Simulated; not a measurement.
**Li2SbMo3: from a guess to a relaxed structure**

Aim: relax a trial structure of Li2SbMo3 and see where it ends.

Computed with an electronic-structure code (DFT PBE, scalar-relativistic, plane waves, PAW, unless a step's input says otherwise).

## 1. The starting structure

Symmetry: R-3m, No. 166, trigonal system. The conventional cell has a = 5.479 Å, b = 5.479 Å, c = 12.057 Å, α = 90.00°, β = 90.00°, γ = 120.00°. Li (site symmetry 3m) has 9 Mo at 2.95 to 3.14 Å and 4 Li at 3.06 to 3.31 Å and 3 Sb at 3.20 Å as nearest neighbours. Sb (site symmetry -3m) is surrounded by 6 Mo at 2.56 Å. Around Mo (site symmetry 2/m) lie 2 Sb at 2.56 Å and 4 Mo at 2.74 Å.

As a file:

```cif
data_structure
_symmetry_space_group_name_H-M 'P 1'
_symmetry_Int_Tables_number 1
_cell_length_a 5.1146
_cell_length_b 5.1146
_cell_length_c 5.1146
_cell_angle_alpha 64.774
_cell_angle_beta 64.774
_cell_angle_gamma 64.774
_cell_volume 104.49
loop_
_atom_site_label
_atom_site_type_symbol
_atom_site_fract_x
_atom_site_fract_y
_atom_site_fract_z
_atom_site_occupancy
Li1 Li 0.62678 0.62678 0.62678 1
Li2 Li 0.37322 0.37322 0.37322 1
Sb1 Sb 0.00000 0.00000 0.00000 1
Mo1 Mo 0.00000 0.50000 0.00000 1
Mo2 Mo 0.50000 0.00000 0.00000 1
Mo3 Mo 0.00000 0.00000 0.50000 1
```

The cell is invented: species swapped into a database cell of Y2Co3Si (R-3m, No. 166), with Li on the Y sites, Mo on the Co sites and Sb on the Si sites. The dimensions are guesses.

## 2. A first look at the guess

input.yaml

```yaml
crystal:
  lattice:
    - [2.73953743, 1.58167267, 4.01898068]
    - [-2.73953743, 1.58167267, 4.01898068]
    - [0.0, -3.16334534, 4.01898068]
  atoms:
    - { symbol: Li, position: [0.62677699, 0.62677699, 0.62677699] }
    - { symbol: Li, position: [0.37322301, 0.37322301, 0.37322301] }
    - { symbol: Sb, position: [0.0, 0.0, 0.0] }
    - { symbol: Mo, position: [0.0, 0.5, 0.0] }
    - { symbol: Mo, position: [0.5, 0.0, 0.0] }
    - { symbol: Mo, position: [0.0, 0.0, 0.5] }
basis:
  ecutwfc: 420
kpoints:
  mp_grid: { grid: [6, 6, 6] }
hamiltonian:
  xc: pbe
scf:
  occupations: { method: gaussian, width: 0.1 }
  lower_state_search: "off"
output:
  forces: true
  stress: true
  eigenvalues: true
```

Run with:

```sh
dft run input.yaml --threads 1 --pin off --max-ram 2560MiB --backend cpu --events-out ev --progress --plain --runs-dir out
```

The program printed, cut to the lines that bear on the results:

```text
[...]
SCF converged after 7 iterations
Free energy (F): -21757.626865 eV
[...]
E sigma→0 (E₀):  -21757.609875 eV
Entropy (-TS):   -0.033980 eV (-5.663 meV/atom)
Fermi energy:    12.649126 eV
[...]
--- Forces (eV/Å), atoms counted from 1 ---
  atom   1  Li    -0.00000000     0.00000000    -0.29306867
  atom   2  Li     0.00000000    -0.00000000     0.29306867
  atom   3  Sb    -0.00000000     0.00000000    -0.00000000
  atom   4  Mo    -0.00000000     0.00000000    -0.00000000
  atom   5  Mo     0.00000000    -0.00000000     0.00000000
  atom   6  Mo     0.00000000    -0.00000000     0.00000000
[...]
--- Stress (GPa, compression-positive) ---
       -0.154931      -0.000000       0.000000
       -0.000000      -0.154931      -0.000000
        0.000000      -0.000000      32.638892
  P = ⅓ Tr σ = 10.7763 GPa (107.763 kbar)
--- Band table (eV; the first three rows and the last of 32) ---
[...]
```

Run time: 4.4 s. Hardware: 1 thread of Intel Xeon Platinum 8488C (Sapphire Rapids), shared host; peak memory 0.48 GiB.

The probe gives pressure 10.8 GPa, largest force 0.29 eV/Å, gap on this mesh none (metal). A cheap, loose relaxation comes first.

## 3. Rough relaxation on the coarse mesh

input.yaml: that of step 2 with these lines changed.

```diff
@@ -25 +25,6 @@
   eigenvalues: true
+relax:
+  adjacent_minimum: "off"
+  f_tol: 0.04
+  max_steps: 70
+  cell: { stress_tol: 0.4 }
```

Run with:

```sh
dft run input.yaml --threads 1 --pin off --max-ram 2560MiB --backend cpu --events-out ev --progress --plain --runs-dir out
```

The program printed:

```text
Warning: RAYON_NUM_THREADS=1 ignored (pool sized by the plan → 1); use --threads N
Engine: dft, x86_64-unknown-linux-gnu
Pseudopotentials: kind: paw
Pseudopotential: Li, paw, valence charge 3, recommended cutoff 420 eV (normal), Li.paw
Pseudopotential: Sb, paw, valence charge 15, recommended cutoff 420 eV (normal), Sb.paw
Pseudopotential: Mo, paw, valence charge 14, recommended cutoff 420 eV (normal), Mo.paw
Functional definition: PBE
  parameter kappa = 0.804
  parameter beta = 0.06672455060314922
  exchange = pbe_x(kappa = kappa, mu = beta*pi^2/3)
  correlation = pbe_c(beta = beta)
Crystal: 6 atoms, lattice volume = 104.487 Å³
Basis set: ecut = 420 eV, 2053 PW (Γ), exchange–correlation on 72×72×72 points (8 copies of the dense FFT grid, shifted against one another)
Bands: 38, of which v1, the nominal top of the filled ones, is band 32 counted from 1 (31 counted from 0)
Symmetry: 12 space group operations
Space group: R-3m (ITA 166), of the structure as read, at distance tolerance 4.7e-5 Å
k-points: 32 of 216
Non-local potential: Li, projectors of the file, l = 0: 3, l = 1: 2, l = 2: 1
Non-local potential: Sb, projectors of the file, l = 0: 2, l = 1: 2, l = 2: 2, l = 3: 2
Non-local potential: Mo, projectors of the file, l = 0: 3, l = 1: 2, l = 2: 2, l = 3: 1
PAW form: soft (Blöchl's): semilocal exchange-correlation on the pseudo side does not see the compensation charge
PAW one-centre angular grid: Li, 110 points (default); XC on 64 Gauss nodes
PAW one-centre angular grid: Sb, 590 points (default); XC on 64 Gauss nodes
PAW one-centre angular grid: Mo, 590 points (default); XC on 64 Gauss nodes
Initial density: superposition of atomic densities (neutral atoms: chi_scale 0, normalization atom), corrected by the library's trained network
Initial wavefunctions: pseudopotential atomic-orbital guess
Functional: x = pbe(κ = 0.804, μ = 0.2195149727645171), c = pbe(β = 0.06672455060314922)
SCF iter   1: F=—  HF=-21757.632158 eV  |F-HF|=—  |Δ(HF+E_count)|=         —  Δρ=7.67e-3  dr2=3.31e-2  ethr=1.77e-3  ⟨swp⟩=6.1  Hψ=4697  notcnv=0
preconditioner: auto → Kerker (q_TF=auto, 2.508 Å⁻¹)  [metal: Δε(μ)=0.018 eV  Ē_g=4.243 eV  σ=0.100 eV  W_gap=0.10  n_scr=26 (ndim 8)  ℏωp=18.2 eV  f_vac=0.000  D(μ)=6.48/eV (n_scr^D=58)]
SCF iter   2: F=—  HF=-21757.628950 eV  |F-HF|=—  |Δ(HF+E_count)|=   3.21e-3  Δρ=4.32e-3  dr2=1.18e-2  ethr=5.25e-5  ⟨swp⟩=1.6  Hψ=1504  notcnv=0
SCF iter   3: F=—  HF=-21757.626856 eV  |F-HF|=—  |Δ(HF+E_count)|=   2.09e-3  Δρ=5.09e-4  dr2=2.61e-4  ethr=1.88e-5  ⟨swp⟩=2.0  Hψ=1343  notcnv=0
SCF iter   4: F=—  HF=-21757.626870 eV  |F-HF|=—  |Δ(HF+E_count)|=   1.40e-5  Δρ=1.85e-4  dr2=3.33e-5  ethr=4.15e-7  ⟨swp⟩=2.1  Hψ=1687  notcnv=0
SCF iter   5: F=—  HF=-21757.626864 eV  |F-HF|=—  |Δ(HF+E_count)|=   6.09e-6  Δρ=4.73e-5  dr2=2.33e-6  ethr=5.28e-8  ⟨swp⟩=2.0  Hψ=1436  notcnv=0
SCF iter   6: F=—  HF=-21757.626865 eV  |F-HF|=—  |Δ(HF+E_count)|=   1.67e-7  Δρ=1.28e-5  dr2=1.41e-7  ethr=3.69e-9  ⟨swp⟩=2.3  Hψ=1787  notcnv=0
SCF iter   7: F=-21757.626865 eV  HF=-21757.626865 eV  |F-HF|=1.32e-9  |Δ(HF+E_count)|=   2.66e-8  Δρ=3.12e-6  dr2=8.38e-9  ethr=1.59e-10  ⟨swp⟩=6.7  Hψ=4437  notcnv=0
SCF 1 converged in 7 iterations: F = -21757.626865 eV  dr2 = 8.38e-9
relax step   1: F+E_penalty+E_count = -21757.62686460 eV  Δ(F+E_penalty+E_count) = +0.000e0 eV  max|allowed force component| = 2.931e-1 eV/Å  Δτ_max = 0.0000 Å  P = +10.776 GPa  Ω = 104.487 Å³  (7 SCF iters, dr2 threshold 1.00e-7 eV, accepted)
Crystal: 6 atoms, lattice volume = 109.065 Å³
Basis set: ecut = 420 eV, 2109 PW (Γ), exchange–correlation on 72×72×72 points (8 copies of the dense FFT grid, shifted against one another)
Initial density: handed on by an earlier stage of this run
Initial wavefunctions: those handed on with the density
iter 1 solved again at ethr=6.04e-5 eV; its pass at ethr=3.10e-3 eV (dr2=3.81e-2 eV) is discarded
SCF iter   1: F=—  HF=-21758.500397 eV  |F-HF|=—  |Δ(HF+E_count)|=         —  Δρ=5.20e-3  dr2=3.83e-2  ethr=6.04e-5  ⟨swp⟩=1.1  Hψ=6573  notcnv=0
preconditioner: auto → Kerker (q_TF=auto, 2.490 Å⁻¹)  [metal: Δε(μ)=0.006 eV  Ē_g=4.157 eV  σ=0.100 eV  W_gap=0.03  n_scr=26 (ndim 8)  ℏωp=17.8 eV  f_vac=0.000  D(μ)=5.68/eV (n_scr^D=58)]
SCF iter   2: F=—  HF=-21758.495129 eV  |F-HF|=—  |Δ(HF+E_count)|=   5.27e-3  Δρ=2.93e-3  dr2=1.37e-2  ethr=6.04e-5  ⟨swp⟩=1.1  Hψ=1218  notcnv=0
SCF iter   3: F=—  HF=-21758.492690 eV  |F-HF|=—  |Δ(HF+E_count)|=   2.44e-3  Δρ=5.69e-4  dr2=8.62e-4  ethr=2.17e-5  ⟨swp⟩=2.0  Hψ=1506  notcnv=0
SCF iter   4: F=—  HF=-21758.492529 eV  |F-HF|=—  |Δ(HF+E_count)|=   1.61e-4  Δρ=1.95e-4  dr2=7.40e-5  ethr=1.37e-6  ⟨swp⟩=2.0  Hψ=1575  notcnv=0
SCF iter   5: F=—  HF=-21758.492521 eV  |F-HF|=—  |Δ(HF+E_count)|=   7.61e-6  Δρ=5.47e-5  dr2=4.01e-6  ethr=1.17e-7  ⟨swp⟩=2.0  Hψ=1596  notcnv=0
SCF iter   6: F=-21758.492521 eV  HF=-21758.492521 eV  |F-HF|=9.36e-8  |Δ(HF+E_count)|=   5.23e-7  Δρ=1.78e-5  dr2=3.65e-7  ethr=9.52e-10  ⟨swp⟩=6.7  Hψ=4874  notcnv=0
SCF 2 converged in 6 iterations: F = -21758.492521 eV  dr2 = 3.65e-7
relax step   2: F+E_penalty+E_count = -21758.49252058 eV  Δ(F+E_penalty+E_count) = -8.657e-1 eV  max|allowed force component| = 1.429e-1 eV/Å  Δτ_max = 0.0156 Å  P = +3.143 GPa  Ω = 109.065 Å³  energy of the carried Pulay correction = -1.088e-3 eV  (6 SCF iters, dr2 threshold 6.00e-7 eV, accepted)
Crystal: 6 atoms, lattice volume = 108.332 Å³
Basis set: ecut = 420 eV, 2097 PW (Γ), exchange–correlation on 72×72×72 points (8 copies of the dense FFT grid, shifted against one another)
iter 1 solved again at ethr=6.28e-5 eV; its pass at ethr=3.10e-3 eV (dr2=3.96e-2 eV) is discarded
SCF iter   1: F=—  HF=-21759.206165 eV  |F-HF|=—  |Δ(HF+E_count)|=         —  Δρ=4.96e-3  dr2=4.01e-2  ethr=6.28e-5  ⟨swp⟩=1.1  Hψ=6632  notcnv=0
preconditioner: auto → Kerker (q_TF=auto, 2.493 Å⁻¹)  [metal: Δε(μ)=0.019 eV  Ē_g=4.319 eV  σ=0.100 eV  W_gap=0.11  n_scr=26 (ndim 8)  ℏωp=17.8 eV  f_vac=0.000  D(μ)=3.59/eV (n_scr^D=26)]
SCF iter   2: F=—  HF=-21759.201449 eV  |F-HF|=—  |Δ(HF+E_count)|=   4.72e-3  Δρ=2.91e-3  dr2=1.72e-2  ethr=6.28e-5  ⟨swp⟩=1.0  Hψ=1216  notcnv=0
SCF iter   3: F=—  HF=-21759.197804 eV  |F-HF|=—  |Δ(HF+E_count)|=   3.65e-3  Δρ=6.23e-4  dr2=9.85e-4  ethr=2.73e-5  ⟨swp⟩=2.0  Hψ=1578  notcnv=0
SCF iter   4: F=—  HF=-21759.197574 eV  |F-HF|=—  |Δ(HF+E_count)|=   2.30e-4  Δρ=1.94e-4  dr2=8.07e-5  ethr=1.56e-6  ⟨swp⟩=2.0  Hψ=1558  notcnv=0
SCF iter   5: F=—  HF=-21759.197559 eV  |F-HF|=—  |Δ(HF+E_count)|=   1.56e-5  Δρ=5.70e-5  dr2=5.69e-6  ethr=1.28e-7  ⟨swp⟩=2.0  Hψ=1588  notcnv=0
SCF iter   6: F=-21759.197558 eV  HF=-21759.197558 eV  |F-HF|=9.00e-8  |Δ(HF+E_count)|=   8.77e-7  Δρ=1.69e-5  dr2=3.63e-7  ethr=9.52e-10  ⟨swp⟩=4.4  Hψ=5658  notcnv=0
SCF 3 converged in 6 iterations: F = -21759.197558 eV  dr2 = 3.63e-7
relax step   3: F+E_penalty+E_count = -21759.19755792 eV  Δ(F+E_penalty+E_count) = -7.050e-1 eV  max|allowed force component| = 8.802e-2 eV/Å  Δτ_max = 0.0047 Å  P = +2.235 GPa  Ω = 108.332 Å³  energy of the carried Pulay correction = -9.171e-4 eV  (6 SCF iters, dr2 threshold 6.00e-7 eV, accepted)
[... 10 lines left out ...]
relax step   4: F+E_penalty+E_count = -21759.58079889 eV  Δ(F+E_penalty+E_count) = -3.832e-1 eV  max|allowed force component| = 6.414e-2 eV/Å  Δτ_max = 0.0092 Å  P = +2.177 GPa  Ω = 107.805 Å³  energy of the carried Pulay correction = -7.934e-4 eV  (6 SCF iters, dr2 threshold 6.00e-7 eV, accepted)
[... 12 lines left out ...]
relax step   5: F+E_penalty+E_count = -21759.66579093 eV  Δ(F+E_penalty+E_count) = -8.499e-2 eV  max|allowed force component| = 3.021e-2 eV/Å  Δτ_max = 0.0279 Å  P = +1.119 GPa  Ω = 108.847 Å³  energy of the carried Pulay correction = -1.037e-3 eV  (6 SCF iters, dr2 threshold 6.00e-7 eV, accepted)
[... 11 lines left out ...]
relax step   6: F+E_penalty+E_count = -21759.67003405 eV  Δ(F+E_penalty+E_count) = -4.243e-3 eV  max|allowed force component| = 1.385e-2 eV/Å  Δτ_max = 0.0154 Å  P = +0.066 GPa  Ω = 109.844 Å³  energy of the carried Pulay correction = -1.269e-3 eV  (6 SCF iters, dr2 threshold 6.00e-7 eV, accepted)
[... 11 lines left out ...]
relax step   7: F+E_penalty+E_count = -21759.67019884 eV  Δ(F+E_penalty+E_count) = -1.648e-4 eV  max|allowed force component| = 1.259e-3 eV/Å  Δτ_max = 0.0090 Å  P = -0.004 GPa  Ω = 109.934 Å³  energy of the carried Pulay correction = -1.289e-3 eV  (7 SCF iters, accepted)
[... 11 lines left out ...]
relax step   8: F+E_penalty+E_count = -21759.69274147 eV  Δ(F+E_penalty+E_count) = -2.254e-2 eV  max|allowed force component| = 1.480e-3 eV/Å  Δτ_max = 0.0000 Å  P = +0.371 GPa  Ω = 109.934 Å³  stress off target by 1.03e0 GPa  SCF on the basis re-selected at this cell (its energy is not comparable with the rows above)  (6 SCF iters)
[... 14 lines left out ...]
relax step   9: F+E_penalty+E_count = -21759.69473896 eV  Δ(F+E_penalty+E_count) = -1.997e-3 eV  max|allowed force component| = 2.866e-4 eV/Å  Δτ_max = 0.0042 Å  P = +0.065 GPa  Ω = 110.317 Å³  energy of the carried Pulay correction = -6.713e-5 eV  (6 SCF iters, dr2 threshold 6.00e-7 eV, accepted)
iter 1 solved again at ethr=1.50e-7 eV; its pass at ethr=3.10e-3 eV (dr2=9.48e-5 eV) is discarded
SCF iter   1: F=—  HF=-21759.694790 eV  |F-HF|=—  |Δ(HF+E_count)|=         —  Δρ=3.50e-5  dr2=3.99e-8  ethr=1.50e-7  ⟨swp⟩=3.5  Hψ=7789  notcnv=0
eigensolver tolerance schedule: the retry pair's looser diagonalisation over-reported the residual by 2372.13 of it (diagonalisation noise at 0.13 of the residual, at the tolerance the schedule requests for it); recorded, not acted on — ethr = c·dr2/N_el stays at c = 1.0e-1
preconditioner: auto → Kerker (q_TF=auto, 2.485 Å⁻¹)  [metal: Δε(μ)=0.004 eV  Ē_g=4.481 eV  σ=0.100 eV  W_gap=0.02  n_scr=26 (ndim 8)  ℏωp=17.7 eV  f_vac=0.000  D(μ)=3.99/eV (n_scr^D=26)]
SCF iter   2: F=—  HF=-21759.694793 eV  |F-HF|=—  |Δ(HF+E_count)|=   2.40e-6  Δρ=1.78e-5  dr2=1.06e-8  ethr=6.34e-11  ⟨swp⟩=3.0  Hψ=2524  notcnv=0
iter 3 did not close the SCF: its close was put off for the readings that it lacked (scf_convergence_deferred on its scf_iter line)
SCF iter   3: F=-21759.694795 eV  HF=-21759.694795 eV  |F-HF|=1.20e-9  |Δ(HF+E_count)|=   2.59e-6  Δρ=6.20e-7  dr2=3.01e-10  ethr=1.68e-11  ⟨swp⟩=2.1  Hψ=2074  notcnv=0
iter 4 did not close the SCF: its close was put off for the readings that it lacked (scf_convergence_deferred on its scf_iter line)
SCF iter   4: F=-21759.694795 eV  HF=-21759.694795 eV  |F-HF|=5.82e-11  |Δ(HF+E_count)|=   1.19e-9  Δρ=2.55e-7  dr2=1.12e-10  ethr=1.00e-12  ⟨swp⟩=1.0  Hψ=1216  notcnv=0
iter 5 did not close the SCF: its close was put off for the readings that it lacked (scf_convergence_deferred on its scf_iter line)
SCF iter   5: F=-21759.694795 eV  HF=-21759.694795 eV  |F-HF|=2.18e-11  |Δ(HF+E_count)|=  5.82e-11  Δρ=8.57e-8  dr2=1.35e-11  ethr=1.00e-12  ⟨swp⟩=1.0  Hψ=1216  notcnv=0
iter 6 did not close the SCF: its close was put off for the readings that it lacked (scf_convergence_deferred on its scf_iter line)
SCF iter   6: F=-21759.694795 eV  HF=-21759.694795 eV  |F-HF|=7.28e-12  |Δ(HF+E_count)|=  2.18e-11  Δρ=1.77e-8  dr2=5.29e-13  ethr=1.00e-12  ⟨swp⟩=1.0  Hψ=1216  notcnv=0
SCF iter   7: F=-21759.694795 eV  HF=-21759.694795 eV  |F-HF|=3.64e-12  |Δ(HF+E_count)|=  3.64e-12  Δρ=6.18e-9  dr2=6.79e-14  ethr=1.00e-12  ⟨swp⟩=1.0  Hψ=2560  notcnv=0
SCF 10 converged in 7 iterations: F = -21759.694795 eV  dr2 = 6.79e-14
relax step  10: F+E_penalty+E_count = -21759.69479531 eV  Δ(F+E_penalty+E_count) = -5.635e-5 eV  max|allowed force component| = 2.842e-4 eV/Å  Δτ_max = 0.0000 Å  P = +0.065 GPa  Ω = 110.317 Å³  stress off target by 1.58e-1 GPa  SCF on the basis re-selected at this cell (its energy is not comparable with the rows above)  (7 SCF iters)
basis re-selected at this cell: Δ(F+E_penalty+E_count) = -5.635e-5 eV, ΔP = -0.001 GPa vs the last step (what re-selecting the basis moved, of the pressure what is left beyond the Pulay correction that the steps carried, after the strain that the cell walked since its last selection, with what the two solves' SCF thresholds leave and, on support functions, any second-order correction that the steps lacked; it is no measure of the basis error at this ecutwfc). This SCF's stress stands 1.58e-1 GPa from its target on what of the cell is left free (relax.cell.stress_tol is 4.00e-1 GPa) and its largest allowed force component is 2.84e-4 eV/Å (relax.f_tol is 4.00e-2 eV/Å): within both
SCF converged after 7 iterations
Free energy (F): -21759.694795 eV
Harris-Foulkes:  -21759.694795 eV  (|F-HF|=3.64e-12)
Internal energy: -21759.674867 eV  (E = F + TS)
E sigma→0 (E₀):  -21759.684831 eV
Entropy (-TS):   -0.019929 eV (-3.321 meV/atom)
Fermi energy:    11.955445 eV
--- Per-component energies (eV) ---
  E_band       = -783.534936
  E_kinetic    = 1578.347249
  E_local      = -5976.135133  (includes V_loc(G=0)·N_el)
  E_nonlocal   = 733.833739
  E_hartree    = 2324.724598
  E_xc         = -708.460870
  E_vxc        = -808.571891  (∫ρ·V_xc dr)
  E_paw        = -14226.687721  (= ΣΔE_a)
  E_vpaw       = -960.458222  (= ΣTr[D̂ρ^β])
  E_aug_tail   = 0.000133  (compensation charges beyond the density's cutoff)
  E_ewald      = -5485.296863
  E_smearing   = -0.019929  (= −TS)
  E_closure    = -0.000000  (closes the sum)
  Σ components = -21759.694795   (vs F -21759.694795, Δ=0.00e0)
--- Forces (eV/Å), atoms counted from 1 ---
  atom   1  Li    -0.00000000     0.00000000    -0.00028418
  atom   2  Li     0.00000000    -0.00000000     0.00028418
  atom   3  Sb     0.00000000     0.00000000     0.00000000
  atom   4  Mo     0.00000000     0.00000000     0.00000000
  atom   5  Mo     0.00000000     0.00000000     0.00000000
  atom   6  Mo     0.00000000     0.00000000    -0.00000000
  max |Σ_I F_I| component: 5.10e-29 eV/Å
--- Stress (GPa, compression-positive) ---
        0.017707       0.000000       0.000000
        0.000000       0.017707      -0.000000
        0.000000      -0.000000       0.158395
  P = ⅓ Tr σ = 0.0646 GPa (0.646 kbar)
--- Band table (eV; the first three rows and the last of 32) ---
  k-point 0: bands = ["-48.8202", "-48.4945", "-48.4945", "-33.9298", "-33.9247", "-24.0370", "-23.1683", "-23.1683", "-22.9768", "-22.6983", "-22.6983", "-22.1078", "-21.9217", "-21.9217", "-17.1419", "-17.1379", "-17.1379", "-17.1175", "-17.1175", "1.2842", "7.0854", "7.8919", "8.7882", "8.9414", "8.9414", "9.4134", "9.8065", "9.8065", "10.2161", "10.2161", "12.0859", "12.0859", "13.9327", "14.1511", "14.4230", "14.4230", "14.4999", "14.6558"]
  k-point 1: bands = ["-48.8015", "-48.5143", "-48.4946", "-33.9296", "-33.9250", "-23.9407", "-23.1556", "-23.0992", "-22.9594", "-22.7182", "-22.6982", "-22.1641", "-22.0534", "-21.9443", "-17.1407", "-17.1379", "-17.1345", "-17.1174", "-17.1173", "1.3923", "7.3803", "7.9819", "8.7396", "8.9378", "9.2083", "9.3231", "9.5124", "9.5193", "10.1510", "10.7393", "12.1427", "12.3360", "13.5470", "13.9015", "13.9197", "14.1190", "14.3666", "14.6034"]
  k-point 2: bands = ["-48.7529", "-48.5651", "-48.4948", "-33.9289", "-33.9257", "-23.7147", "-23.0905", "-22.9118", "-22.9101", "-22.7694", "-22.6966", "-22.3910", "-22.3514", "-21.9672", "-17.1398", "-17.1377", "-17.1266", "-17.1168", "-17.1167", "1.6298", "7.7451", "8.0290", "8.3504", "9.0894", "9.1859", "9.2232", "9.9115", "10.2896", "10.3371", "11.4687", "11.9573", "12.2393", "12.6084", "12.9455", "13.0840", "13.4642", "13.6981", "14.5351"]
  k-point 31: bands = ["-48.8200", "-48.4945", "-48.4945", "-33.9292", "-33.9254", "-24.0427", "-23.1697", "-23.1697", "-22.9845", "-22.7042", "-22.7042", "-22.1078", "-21.9221", "-21.9221", "-17.1227", "-17.1225", "-17.1225", "-17.1143", "-17.1143", "2.2598", "5.4210", "7.5637", "8.1509", "8.1758", "8.1758", "9.2547", "9.2547", "9.6970", "10.9448", "10.9448", "12.4262", "13.4202", "13.4202", "14.0961", "14.3044", "14.3044", "14.6085", "14.6085"]
--- Relaxed structure (8 steps of the walk, 8 accepted, 2 SCFs on fresh bases) ---
  F+E_penalty+E_count = -21759.69479531 eV   max|allowed force component| = 2.842e-4 eV/Å   (the final SCF, on the basis selected at the relaxed cell)
  cell:  # Å, volume = 110.3169 Å³
    - [2.5726904948178877, 1.4853435497246987, 4.811455471751583]
    - [-2.5726904948178877, 1.4853435497246987, 4.811455471751583]
    - [-8.471328121108893e-33, -2.970687099449398, 4.811455471751583]
  atoms:
    - { symbol: Li, position: [0.6196475359838968, 0.6196475359838968, 0.6196475359838968] }
    - { symbol: Li, position: [0.380352464016103, 0.380352464016103, 0.38035246401610284] }
    - { symbol: Sb, position: [9.591837743609766e-20, 9.5918377436097e-20, 9.59183774360973e-20] }
    - { symbol: Mo, position: [0.0, 0.5, -2.7755575615628914e-17] }
    - { symbol: Mo, position: [0.5, 0.0, -2.7755575615628914e-17] }
    - { symbol: Mo, position: [0.0, 0.0, 0.5] }
```

Wall time 50 s (1 thread of Intel Xeon Platinum 8488C (Sapphire Rapids), shared host); peak memory 0.53 GiB.

Step by step:

| step | E - E(step 1) (eV/cell) | largest force component (eV/Å) | pressure (GPa) | volume (Å³) |
| --- | --- | --- | --- | --- |
| 1 | 0.0000 | 0.2931 | 10.78 | 104.49 |
| 2 | -0.8657 | 0.1429 | 3.14 | 109.06 |
| 3 | -1.5707 | 0.0880 | 2.24 | 108.33 |
| 4 | -1.9539 | 0.0641 | 2.18 | 107.81 |
| 5 | -2.0389 | 0.0302 | 1.12 | 108.85 |
| 6 | -2.0432 | 0.0139 | 0.07 | 109.84 |
| 7 | -2.0433 | 0.0013 | 0.00 | 109.93 |
| 8 | -2.0659 | 0.0015 | 0.37 | 109.93 |
| 9 | -2.0679 | 0.0003 | 0.07 | 110.32 |
| 10 | -2.0679 | 0.0003 | 0.06 | 110.32 |

Step 1 is the start. Steps 8, 10 each repeat the geometry before them on a plane-wave basis chosen anew, so the energy can jump there without any move.

Lengths and angles in the start's conventional setting:

|  | before | after | change |
| --- | --- | --- | --- |
| a (Å) | 5.479 | 5.145 | -6.1 % |
| b (Å) | 5.479 | 5.145 | -6.1 % |
| c (Å) | 12.057 | 14.434 | +19.7 % |
| volume (Å³/atom) | 17.41 | 18.39 | +5.6 % |
| shortest distance (Å) | 2.557 | 2.573 | +0.6 % |
| space group (0.01 Å) | R-3m | R-3m | same |

Forces and stress were held to the start's 12 operations: a distortion of lower symmetry was not tested.

[end of part 1 of 2]
